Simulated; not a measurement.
# Fe3SbC3: from a guess to a relaxed structure, part 2 of 4

Aim: relax a trial structure of Fe3SbC3 and see where it ends.

DFT PBE, scalar-relativistic, plane waves, PAW. The steps go on from the part before.

## Step 3: Coarse relaxation

The input, input.yaml:

```yaml
crystal:
  lattice:
    - [2.5954925, 1.49850829, 4.45876025]
    - [-2.5954925, 1.49850829, 4.45876025]
    - [0.0, -2.99701658, 4.45876025]
  atoms:
    - { symbol: Fe, position: [0.0, 0.5, 0.5], spin: -4.0 }
    - { symbol: Fe, position: [0.5, 0.5, 0.0], spin: 4.0 }
    - { symbol: Fe, position: [0.5, 0.0, 0.5], spin: -4.0 }
    - { symbol: Sb, position: [0.0, 0.0, 0.0] }
    - { symbol: C, position: [0.5, 0.0, 0.0] }
    - { symbol: C, position: [0.0, 0.0, 0.5] }
    - { symbol: C, position: [0.0, 0.5, 0.0] }
basis:
  ecutwfc: 420
kpoints:
  mp_grid: { grid: [6, 6, 6] }
hamiltonian:
  xc: pbe
scf:
  occupations: { method: gaussian, width: 0.1 }
  lower_state_search: "off"
output:
  forces: true
  stress: true
  eigenvalues: true
  populations: true
magnetization:
  spin_polarized: true
relax:
  adjacent_minimum: "off"
  f_tol: 0.04
  max_steps: 70
  cell: { stress_tol: 0.4 }
```

On the command line:

```bash
$ dft run input.yaml --threads 1 --pin off --max-ram 2560MiB --backend cpu --events-out ev --progress --plain --runs-dir out
```

Log:

```text
Warning: RAYON_NUM_THREADS=1 ignored (pool sized by the plan → 1); use --threads N
Engine: dft, aarch64-unknown-linux-gnu
Pseudopotentials: kind: paw
Pseudopotential: Fe, paw, valence charge 16, recommended cutoff 420 eV (normal), Fe.paw
Pseudopotential: Sb, paw, valence charge 15, recommended cutoff 420 eV (normal), Sb.paw
Pseudopotential: C, paw, valence charge 4, recommended cutoff 420 eV (normal), C.paw
Functional definition: PBE
  parameter kappa = 0.804
  parameter beta = 0.06672455060314922
  exchange = pbe_x(kappa = kappa, mu = beta*pi^2/3)
  correlation = pbe_c(beta = beta)
Crystal: 7 atoms, lattice volume = 104.051 Å³
Basis set: ecut = 420 eV, 2019 PW (Γ), exchange–correlation on 72×72×72 points (8 copies of the dense FFT grid, shifted against one another)
Bands: 53, of which v1, the nominal top of the filled ones, is band 38 counted from 1 (37 counted from 0)
Symmetry: 4 space group operations
Space group: C2/m (ITA 12), of the structure as read, at distance tolerance 4.7e-5 Å
Magnetic group: BNS 12.58 (UNI 65), of the structure as read, at distance tolerance 4.7e-5 Å
k-points: 68 of 216
Non-local potential: Fe, projectors of the file, l = 0: 3, l = 1: 2, l = 2: 3, l = 3: 1
Non-local potential: Sb, projectors of the file, l = 0: 2, l = 1: 2, l = 2: 2, l = 3: 2
Non-local potential: C, projectors of the file, l = 0: 2, l = 1: 2, l = 2: 1
PAW form: soft (Blöchl's): semilocal exchange-correlation on the pseudo side does not see the compensation charge
PAW one-centre angular grid: Fe, 590 points (default); XC on 64 Gauss nodes
PAW one-centre angular grid: Sb, 590 points (default); XC on 64 Gauss nodes
PAW one-centre angular grid: C, 110 points (default); XC on 64 Gauss nodes
Initial density: superposition of atomic densities (chi_scale 0.1, normalization cell, long waves kept (reshape's long-wave potential 0.03 eV rms))
Starting moments: Σ|m| = 12 μB on 3 of 7 sites
Initial wavefunctions: pseudopotential atomic-orbital guess
Functional: x = pbe(κ = 0.804, μ = 0.2195149727645171), c = pbe(β = 0.06672455060314922)
SCF iter   1: F=—  HF=-20666.592776 eV  |F-HF|=—  |Δ(HF+E_count)|=         —  Δρ=1.74e-1 (↑1.74e-1 ↓1.42e-1)  dr2=7.75e1  dr2_m=1.24e1  M=-2.094 μB ∫|m|=6.322 μB  β_m=0.30  ethr=3.10e-3  ⟨swp⟩=5.7  Hψ=26306  notcnv=0  defer=66
preconditioner: auto → Kerker (q_TF=auto, 2.583 Å⁻¹)  [metal: Δε(μ)=0.002 eV  Ē_g=7.567 eV  σ=0.100 eV  W_gap=0.01  n_scr=26 (ndim 8)  ℏωp=23.3 eV  f_vac=0.016  D(μ)=9.69/eV (n_scr^D=118)]
spin=Collinear: Kerker preconditioning applied to the charge; magnetization (m = ρ↑ − ρ↓) channel mixes plain (no charge-response kernel on spin).
SCF iter   2: F=—  HF=-20664.107567 eV  |F-HF|=—  |Δ(HF+E_count)|=    2.49e0  Δρ=9.96e-2 (↑8.53e-2 ↓9.96e-2)  dr2=2.73e1  dr2_m=1.25e0  M=-2.945 μB ∫|m|=10.736 μB  β_m=0.30  ethr=3.10e-3  ⟨swp⟩=3.0  Hψ=15893  notcnv=0  defer=774
SCF iter   3: F=—  HF=-20661.706704 eV  |F-HF|=—  |Δ(HF+E_count)|=    2.40e0  Δρ=6.66e-2 (↑4.19e-2 ↓6.66e-2)  dr2=1.92e0  dr2_m=2.50e0  M=-3.187 μB ∫|m|=9.582 μB  β_m=0.30  ethr=3.10e-3  ⟨swp⟩=3.0  Hψ=14722  notcnv=0  defer=854
Mixer restart at iter 3: flushing history
spin-set hold released at iteration 3 (the charge has settled, or the pull on large starting moments outlasts its swing): the magnetisation degrees of freedom join the quasi-Newton model from the next iteration; the mixer history was flushed
SCF iter   4: F=—  HF=-20661.903467 eV  |F-HF|=—  |Δ(HF+E_count)|=   1.97e-1  Δρ=6.23e-2 (↑6.23e-2 ↓3.11e-2)  dr2=2.89e0  dr2_m=1.81e0  M=-2.227 μB ∫|m|=9.251 μB  β_m=0.49  ethr=2.57e-3  ⟨swp⟩=2.2  Hψ=9523  notcnv=0  defer=790
SCF iter   5: F=—  HF=-20662.643507 eV  |F-HF|=—  |Δ(HF+E_count)|=   7.40e-1  Δρ=1.19e-1 (↑3.53e-2 ↓1.19e-1)  dr2=2.13e1  dr2_m=3.17e0  M=-4.465 μB ∫|m|=8.834 μB  β_m=0.14  ethr=2.57e-3  ⟨swp⟩=2.8  Hψ=10153  notcnv=0  defer=790  recentre
SCF iter   6: F=—  HF=-20662.048132 eV  |F-HF|=—  |Δ(HF+E_count)|=   5.95e-1  Δρ=2.90e-2 (↑2.78e-2 ↓2.90e-2)  dr2=1.44e0  dr2_m=3.58e-1  M=-2.647 μB ∫|m|=9.441 μB  β_m=0.26  ethr=2.57e-3  ⟨swp⟩=2.3  Hψ=10607  notcnv=0  defer=866
SCF iter   7: F=—  HF=-20662.066919 eV  |F-HF|=—  |Δ(HF+E_count)|=   1.88e-2  Δρ=1.65e-2 (↑8.61e-3 ↓1.65e-2)  dr2=6.30e-1  dr2_m=3.53e-2  M=-2.404 μB ∫|m|=8.792 μB  β_m=0.31  ethr=1.92e-3  ⟨swp⟩=2.4  Hψ=9798  notcnv=0  defer=825
SCF iter   8: F=—  HF=-20662.042367 eV  |F-HF|=—  |Δ(HF+E_count)|=   2.46e-2  Δρ=4.43e-3 (↑4.43e-3 ↓4.12e-3)  dr2=4.60e-2  dr2_m=6.37e-3  M=-2.648 μB ∫|m|=8.702 μB  β_m=0.62  ethr=8.40e-4  ⟨swp⟩=2.1  Hψ=8205  notcnv=0  defer=783
SCF iter   9: F=—  HF=-20662.049037 eV  |F-HF|=—  |Δ(HF+E_count)|=   6.67e-3  Δρ=6.19e-3 (↑4.95e-3 ↓6.19e-3)  dr2=1.17e-1  dr2_m=6.59e-3  M=-2.496 μB ∫|m|=8.745 μB  β_m=0.62  ethr=6.13e-5  ⟨swp⟩=2.0  Hψ=8830  notcnv=0  defer=778
SCF iter  10: F=—  HF=-20662.046303 eV  |F-HF|=—  |Δ(HF+E_count)|=   2.73e-3  Δρ=1.04e-3 (↑1.04e-3 ↓7.19e-4)  dr2=4.04e-3  dr2_m=2.43e-4  M=-2.599 μB ∫|m|=8.735 μB  β_m=0.71  ethr=6.13e-5  ⟨swp⟩=1.8  Hψ=7402  notcnv=0  defer=772
SCF iter  11: F=—  HF=-20662.046957 eV  |F-HF|=—  |Δ(HF+E_count)|=   6.54e-4  Δρ=8.47e-4 (↑4.19e-4 ↓8.47e-4)  dr2=2.11e-3  dr2_m=1.40e-4  M=-2.621 μB ∫|m|=8.750 μB  β_m=0.78  ethr=5.39e-6  ⟨swp⟩=2.1  Hψ=8776  notcnv=0  defer=758
SCF iter  12: F=—  HF=-20662.047109 eV  |F-HF|=—  |Δ(HF+E_count)|=   1.52e-4  Δρ=4.68e-4 (↑4.68e-4 ↓3.83e-4)  dr2=6.96e-4  dr2_m=6.33e-5  M=-2.618 μB ∫|m|=8.758 μB  β_m=0.78  ethr=2.81e-6  ⟨swp⟩=1.6  Hψ=7279  notcnv=0  defer=758
SCF iter  13: F=—  HF=-20662.047215 eV  |F-HF|=—  |Δ(HF+E_count)|=   1.06e-4  Δρ=1.39e-4 (↑1.38e-4 ↓1.39e-4)  dr2=5.32e-5  dr2_m=6.15e-6  M=-2.615 μB ∫|m|=8.755 μB  β_m=0.83  ethr=9.28e-7  ⟨swp⟩=2.1  Hψ=8294  notcnv=0  defer=758
SCF iter  14: F=—  HF=-20662.047241 eV  |F-HF|=—  |Δ(HF+E_count)|=   2.58e-5  Δρ=6.77e-5 (↑6.77e-5 ↓5.75e-5)  dr2=1.18e-5  dr2_m=1.09e-6  M=-2.617 μB ∫|m|=8.754 μB  β_m=0.91  ethr=7.09e-8  ⟨swp⟩=2.0  Hψ=9385  notcnv=0  defer=770
SCF iter  15: F=—  HF=-20662.047247 eV  |F-HF|=—  |Δ(HF+E_count)|=   5.85e-6  Δρ=6.53e-5 (↑6.53e-5 ↓4.48e-5)  dr2=7.41e-6  dr2_m=9.95e-7  M=-2.619 μB ∫|m|=8.757 μB  β_m=0.87  ethr=1.57e-8  ⟨swp⟩=2.0  Hψ=8505  notcnv=0  defer=770
SCF iter  16: F=—  HF=-20662.047248 eV  |F-HF|=—  |Δ(HF+E_count)|=   1.17e-6  Δρ=3.47e-5 (↑2.78e-5 ↓3.47e-5)  dr2=3.05e-6  dr2_m=1.99e-7  M=-2.618 μB ∫|m|=8.756 μB  β_m=0.75  ethr=9.88e-9  ⟨swp⟩=2.0  Hψ=8377  notcnv=0  defer=770
SCF iter  17: F=—  HF=-20662.047248 eV  |F-HF|=—  |Δ(HF+E_count)|=   1.52e-7  Δρ=1.62e-5 (↑1.33e-5 ↓1.62e-5)  dr2=1.96e-7  dr2_m=1.29e-7  M=-2.619 μB ∫|m|=8.757 μB  β_m=0.88  ethr=4.07e-9  ⟨swp⟩=1.8  Hψ=7221  notcnv=0  defer=770
SCF iter  18: F=—  HF=-20662.047248 eV  |F-HF|=—  |Δ(HF+E_count)|=   3.14e-7  Δρ=2.91e-5 (↑1.11e-5 ↓2.91e-5)  dr2=1.39e-6  dr2_m=1.27e-7  M=-2.618 μB ∫|m|=8.757 μB  β_m=0.88  ethr=1.33e-10  ⟨swp⟩=10.8  Hψ=33115  notcnv=0
SCF iter  19: F=—  HF=-20662.047249 eV  |F-HF|=—  |Δ(HF+E_count)|=   6.16e-8  Δρ=1.41e-5 (↑1.41e-5 ↓1.15e-5)  dr2=4.28e-7  dr2_m=4.47e-8  M=-2.619 μB ∫|m|=8.758 μB  β_m=0.75  ethr=2.61e-10  ⟨swp⟩=2.0  Hψ=9647  notcnv=0
SCF iter  20: F=-20662.047248 eV  HF=-20662.047249 eV  |F-HF|=3.34e-8  |Δ(HF+E_count)|=   2.82e-8  Δρ=7.66e-6 (↑3.56e-6 ↓7.66e-6)  dr2=5.46e-8  dr2_m=1.44e-8  M=-2.619 μB ∫|m|=8.758 μB  ethr=1.33e-10  ⟨swp⟩=2.7  Hψ=21728  notcnv=0
SCF 1 converged in 20 iterations: F = -20662.047248 eV  dr2 = 5.46e-8
relax step   1: F+E_penalty+E_count = -20662.04724849 eV  Δ(F+E_penalty+E_count) = +0.000e0 eV  max|allowed force component| = 3.584e-29 eV/Å  Δτ_max = 0.0000 Å  P = -13.279 GPa  Ω = 104.051 Å³  (20 SCF iters, dr2 threshold 1.00e-7 eV, accepted)
[... from here on, the SCF cycles and remarks between the steps are left out ...]
relax step   2: F+E_penalty+E_count = -20662.97251159 eV  Δ(F+E_penalty+E_count) = -9.253e-1 eV  max|allowed force component| = 1.082e-29 eV/Å  Δτ_max = 0.0000 Å  P = -11.045 GPa  Ω = 97.475 Å³  energy of the carried Pulay correction = +7.131e-3 eV  (15 SCF iters, dr2 threshold 7.00e-7 eV, accepted)
relax step   3: F+E_penalty+E_count = -20663.86005646 eV  Δ(F+E_penalty+E_count) = -8.875e-1 eV  max|allowed force component| = 9.402e-29 eV/Å  Δτ_max = 0.0000 Å  P = -8.949 GPa  Ω = 92.015 Å³  energy of the carried Pulay correction = +1.345e-2 eV  (15 SCF iters, dr2 threshold 7.00e-7 eV, accepted)
relax step   4: F+E_penalty+E_count = -20664.78163223 eV  Δ(F+E_penalty+E_count) = -9.216e-1 eV  max|allowed force component| = 1.442e-28 eV/Å  Δτ_max = 0.0000 Å  P = -6.616 GPa  Ω = 86.802 Å³  energy of the carried Pulay correction = +1.982e-2 eV  (14 SCF iters, dr2 threshold 7.00e-7 eV, accepted)
relax step   5: F+E_penalty+E_count = -20665.75237209 eV  Δ(F+E_penalty+E_count) = -9.707e-1 eV  max|allowed force component| = 7.212e-29 eV/Å  Δτ_max = 0.0000 Å  P = -4.004 GPa  Ω = 82.510 Å³  energy of the carried Pulay correction = +2.537e-2 eV  (15 SCF iters, dr2 threshold 7.00e-7 eV, accepted)
relax step   6: F+E_penalty+E_count = -20666.76864953 eV  Δ(F+E_penalty+E_count) = -1.016e0 eV  max|allowed force component| = 3.606e-29 eV/Å  Δτ_max = 0.0000 Å  P = +0.064 GPa  Ω = 78.603 Å³  energy of the carried Pulay correction = +3.066e-2 eV  (15 SCF iters, dr2 threshold 7.00e-7 eV, accepted)
relax step   7: F+E_penalty+E_count = -20667.81576731 eV  Δ(F+E_penalty+E_count) = -1.047e0 eV  max|allowed force component| = 3.819e-28 eV/Å  Δτ_max = 0.0000 Å  P = +3.981 GPa  Ω = 76.051 Å³  energy of the carried Pulay correction = +3.434e-2 eV  (15 SCF iters, dr2 threshold 7.00e-7 eV, accepted)
relax step   8: F+E_penalty+E_count = -20669.04463990 eV  Δ(F+E_penalty+E_count) = -1.229e0 eV  max|allowed force component| = 7.393e-29 eV/Å  Δτ_max = 0.0000 Å  P = +4.553 GPa  Ω = 75.702 Å³  energy of the carried Pulay correction = +3.514e-2 eV  (14 SCF iters, dr2 threshold 7.00e-7 eV, accepted)
relax step   9: F+E_penalty+E_count = -20670.02247167 eV  Δ(F+E_penalty+E_count) = -9.778e-1 eV  max|allowed force component| = 2.524e-29 eV/Å  Δτ_max = 0.0000 Å  P = +6.061 GPa  Ω = 75.038 Å³  energy of the carried Pulay correction = +3.639e-2 eV  (12 SCF iters, dr2 threshold 7.00e-7 eV, accepted)
relax step  10: F+E_penalty+E_count = -20670.50220723 eV  Δ(F+E_penalty+E_count) = -4.797e-1 eV  max|allowed force component| = 2.885e-28 eV/Å  Δτ_max = 0.0000 Å  P = +0.882 GPa  Ω = 76.479 Å³  energy of the carried Pulay correction = +3.474e-2 eV  (17 SCF iters, dr2 threshold 7.00e-7 eV, accepted)
relax step  11: F+E_penalty+E_count = -20670.52020849 eV  Δ(F+E_penalty+E_count) = -1.800e-2 eV  max|allowed force component| = 2.903e-28 eV/Å  Δτ_max = 0.0000 Å  P = -0.353 GPa  Ω = 76.744 Å³  energy of the carried Pulay correction = +3.446e-2 eV  (11 SCF iters, dr2 threshold 7.00e-7 eV, accepted)
relax step  12: F+E_penalty+E_count = -20670.52056694 eV  Δ(F+E_penalty+E_count) = -3.584e-4 eV  max|allowed force component| = 1.497e-28 eV/Å  Δτ_max = 0.0000 Å  P = -0.046 GPa  Ω = 76.643 Å³  energy of the carried Pulay correction = +3.459e-2 eV  (8 SCF iters, dr2 threshold 6.21e-7 eV, accepted)
relax step  13: F+E_penalty+E_count = -20670.67500129 eV  Δ(F+E_penalty+E_count) = -1.544e-1 eV  max|allowed force component| = 1.569e-28 eV/Å  Δτ_max = 0.0000 Å  P = +2.827 GPa  Ω = 76.643 Å³  stress off target by 4.40e0 GPa  SCF on the basis re-selected at this cell (its energy is not comparable with the rows above)  (10 SCF iters)
relax step  14: F+E_penalty+E_count = -20670.70464816 eV  Δ(F+E_penalty+E_count) = -2.965e-2 eV  max|allowed force component| = 3.336e-29 eV/Å  Δτ_max = 0.0000 Å  P = +0.742 GPa  Ω = 77.556 Å³  energy of the carried Pulay correction = -1.500e-3 eV  (12 SCF iters, dr2 threshold 7.00e-7 eV, accepted)
relax step  15: F+E_penalty+E_count = -20670.70545573 eV  Δ(F+E_penalty+E_count) = -8.076e-4 eV  max|allowed force component| = 1.470e-28 eV/Å  Δτ_max = 0.0000 Å  P = +0.029 GPa  Ω = 77.884 Å³  energy of the carried Pulay correction = -2.042e-3 eV  (8 SCF iters, dr2 threshold 7.00e-7 eV, accepted)
relax step  16: F+E_penalty+E_count = -20670.70802566 eV  Δ(F+E_penalty+E_count) = -2.570e-3 eV  max|allowed force component| = 7.128e-29 eV/Å  Δτ_max = 0.0000 Å  P = +0.064 GPa  Ω = 77.884 Å³  stress off target by 1.22e-1 GPa  SCF on the basis re-selected at this cell (its energy is not comparable with the rows above)  (9 SCF iters)
basis re-selected at this cell: Δ(F+E_penalty+E_count) = -2.570e-3 eV, ΔP = +0.035 GPa vs the last step (what re-selecting the basis moved, of the pressure what is left beyond the Pulay correction that the steps carried, after the strain that the cell walked since its last selection, with what the two solves' SCF thresholds leave and, on support functions, any second-order correction that the steps lacked; it is no measure of the basis error at this ecutwfc). This SCF's stress stands 1.22e-1 GPa from its target on what of the cell is left free (relax.cell.stress_tol is 4.00e-1 GPa) and its largest allowed force component is 7.13e-29 eV/Å (relax.f_tol is 4.00e-2 eV/Å): within both
SCF converged after 9 iterations
an eigenvalue changed by more than its tolerance at an iteration that met the thresholds in force, so the SCF went on 1 time: the last check found none over its tolerance
Magnetization: -2.0195 μB (36.4903 up, 38.5097 down)
Absolute magnetization: 7.8514 μB (∫|ρ↑−ρ↓|, with the PAW one-centre terms)
Spin contamination: 2.5782 ħ² per cell (⟨S²⟩ above its minimum at these occupations)
Per-site moments (μB) at R_I (Å): [(-2.209807417278632, 0.8805713310476462), (2.410676904690097, 0.8805713310476462), (-2.2098074172786317, 0.8805713310476462), (-0.006543710861425328, 0.880571331047646), (-0.008720878215517234, 0.880571331047646), (0.06724098882223563, 0.8805713310476462), (-0.008720878215517194, 0.8805713310476462)]
Free energy (F): -20670.708026 eV
Harris-Foulkes:  -20670.708026 eV  (|F-HF|=2.43e-9)
Internal energy: -20670.677565 eV  (E = F + TS)
E sigma→0 (E₀):  -20670.692795 eV
Entropy (-TS):   -0.030461 eV (-4.352 meV/atom)
Fermi energy:    15.140531 eV
--- Per-component energies (eV) ---
  E_band       = -828.343887
  E_kinetic    = 1514.048813
  E_local      = -8668.055333  (includes V_loc(G=0)·N_el)
  E_nonlocal   = 1112.449355
  E_hartree    = 3679.089806
  E_xc         = -632.760444
  E_vxc        = -726.016047  (∫ρ·V_xc dr)
  E_paw        = -8977.268562  (= ΣΔE_a)
  E_vpaw       = -1418.953950  (= ΣTr[D̂ρ^β])
  E_aug_tail   = 0.002941  (compensation charges beyond the density's cutoff)
  E_ewald      = -8698.184141
  E_smearing   = -0.030461  (= −TS)
  E_closure    = 0.000000  (closes the sum)
  Σ components = -20670.708026   (vs F -20670.708026, Δ=0.00e0)
--- Forces (eV/Å), atoms counted from 1 ---
  atom   1  Fe     0.00000000     0.00000000     0.00000000
  atom   2  Fe     0.00000000     0.00000000     0.00000000
  atom   3  Fe    -0.00000000     0.00000000     0.00000000
  atom   4  Sb     0.00000000     0.00000000     0.00000000
  atom   5  C     -0.00000000    -0.00000000     0.00000000
  atom   6  C      0.00000000     0.00000000    -0.00000000
  atom   7  C      0.00000000    -0.00000000     0.00000000
  max |Σ_I F_I| component: 2.08e-28 eV/Å
--- Stress (GPa, compression-positive) ---
        0.122000       0.000000       0.000000
        0.000000       0.089018       0.012900
        0.000000       0.012895      -0.017829
  P = ⅓ Tr σ = 0.0644 GPa (0.644 kbar)
--- Band table (eV; the first three rows and the last of 136) ---
  k-point 0 ↑: bands = ["-73.7213", "-70.7771", "-70.7725", "-39.8318", "-39.8317", "-39.6219", "-36.9996", "-36.9995", "-36.9654", "-36.9597", "-36.6775", "-36.6774", "-14.4936", "-14.4884", "-14.3825", "-14.3824", "-14.3771", "-0.7092", "4.8978", "4.9184", "8.1101", "8.1146", "8.1152", "11.3614", "11.9509", "12.1270", "12.1275", "12.9238", "13.5553", "13.6662", "13.7047", "13.7088", "13.9737", "14.0382", "14.0457", "14.0618", "14.3643", "14.5169", "14.5191", "15.3132", "15.5516", "15.5530", "16.1437", "16.2702", "16.4146", "19.9707", "23.0912", "23.4342", "23.7392", "23.8992", "23.9091", "24.4315", "24.7221"]
[... 3 lines left out ...]
--- Relaxed structure (14 steps of the walk, 14 accepted, 2 SCFs on fresh bases) ---
  F+E_penalty+E_count = -20670.70802566 eV   max|allowed force component| = 7.128e-29 eV/Å   (the final SCF, on the basis selected at the relaxed cell)
  cell:  # Å, volume = 77.8841 Å³
    - [3.0180291489809785, 1.7423519548101085, 2.4665360204205364]
    - [-3.0180291489809785, 1.7423519548101085, 2.4665360204205364]
    - [0.0, -3.488116541313793, 2.4676829439142454]
  atoms:
    - { symbol: Fe, position: [0.0, 0.5, 0.4999999999999999] }
    - { symbol: Fe, position: [0.5, 0.5, -5.551115123125783e-17] }
    - { symbol: Fe, position: [0.5, 0.0, 0.4999999999999999] }
    - { symbol: Sb, position: [2.8312614413655954e-36, -9.782609394771417e-37, -1.0816738500512745e-36] }
    - { symbol: C, position: [0.5, 2.7755575615628914e-17, -2.7755575615628914e-17] }
    - { symbol: C, position: [2.7755575615628914e-17, 2.7755575615628914e-17, 0.5] }
    - { symbol: C, position: [2.7755575615628914e-17, 0.5, -2.7755575615628914e-17] }
--- Löwdin populations: 7 sites ---
  site symbol       q [e]    m [muB]
     0     Fe     15.2917    -2.3430
     1     Fe     15.2339     2.5761
     2     Fe     15.2917    -2.3430
     3     Sb     13.3268    -0.0127
     4      C      5.0868    -0.0093
     5      C      5.0469     0.0822
     6      C      5.0868    -0.0093
  spilling = 0.008472 (of n_electrons = 75.000000)
```

Run time: 22 min. Hardware: 1 thread of Arm Neoverse V1, shared host; peak memory 0.81 GiB.

Relaxation path:

| step | E - E(step 1) (eV/cell) | largest force component (eV/Å) | pressure (GPa) | volume (Å³) |
| --- | --- | --- | --- | --- |
| 1 | 0.0000 | 0.0000 | -13.28 | 104.05 |
| 2 | -0.9253 | 0.0000 | -11.04 | 97.47 |
| 3 | -1.8128 | 0.0000 | -8.95 | 92.02 |
| 4 | -2.7344 | 0.0000 | -6.62 | 86.80 |
| 5 | -3.7051 | 0.0000 | -4.00 | 82.51 |
| 6 | -4.7214 | 0.0000 | 0.06 | 78.60 |
| 7 | -5.7685 | 0.0000 | 3.98 | 76.05 |
| 8 | -6.9974 | 0.0000 | 4.55 | 75.70 |
| 9 | -7.9752 | 0.0000 | 6.06 | 75.04 |
| 10 | -8.4550 | 0.0000 | 0.88 | 76.48 |
| 11 | -8.4730 | 0.0000 | -0.35 | 76.74 |
| 12 | -8.4733 | 0.0000 | -0.05 | 76.64 |
| 13 | -8.6278 | 0.0000 | 2.83 | 76.64 |
| 14 | -8.6574 | 0.0000 | 0.74 | 77.56 |
| 15 | -8.6582 | 0.0000 | 0.03 | 77.88 |
| 16 | -8.6608 | 0.0000 | 0.06 | 77.88 |

Step 1 is the start. Steps 13, 16 each repeat the geometry before them on a plane-wave basis chosen anew, so the energy can jump there without any move.

Lengths and angles in the start's conventional setting:

|  | before | after | change |
| --- | --- | --- | --- |
| a (Å) | 5.191 | 6.036 | +16.3 % |
| b (Å) | 5.191 | 6.039 | +16.3 % |
| c (Å) | 13.376 | 7.401 | -44.7 % |
| α (°) | 90.00 | 90.03 | 0.0 % |
| γ (°) | 120.00 | 119.99 | 0.0 % |
| volume (Å³/atom) | 14.86 | 11.13 | -25.1 % |
| shortest distance (Å) | 2.595 | 2.135 | -17.8 % |
| space group (0.01 Å) | R-3m | Pm-3m | changed |

By site:

| atom | moment in the atom's sphere (μB) | Löwdin electrons |
| --- | --- | --- |
| Fe1 | -2.21 | 15.29 |
| Fe2 | 2.41 | 15.23 |
| Fe3 | -2.21 | 15.29 |
| Sb4 | -0.01 | 13.33 |
| C5 | -0.01 | 5.09 |
| C6 | 0.07 | 5.05 |
| C7 | -0.01 | 5.09 |

The Löwdin counts miss 0.64 of the 75 electrons, which the atomic orbitals do not span, so they are no charges.

(Part 2 of 4 ends here.)
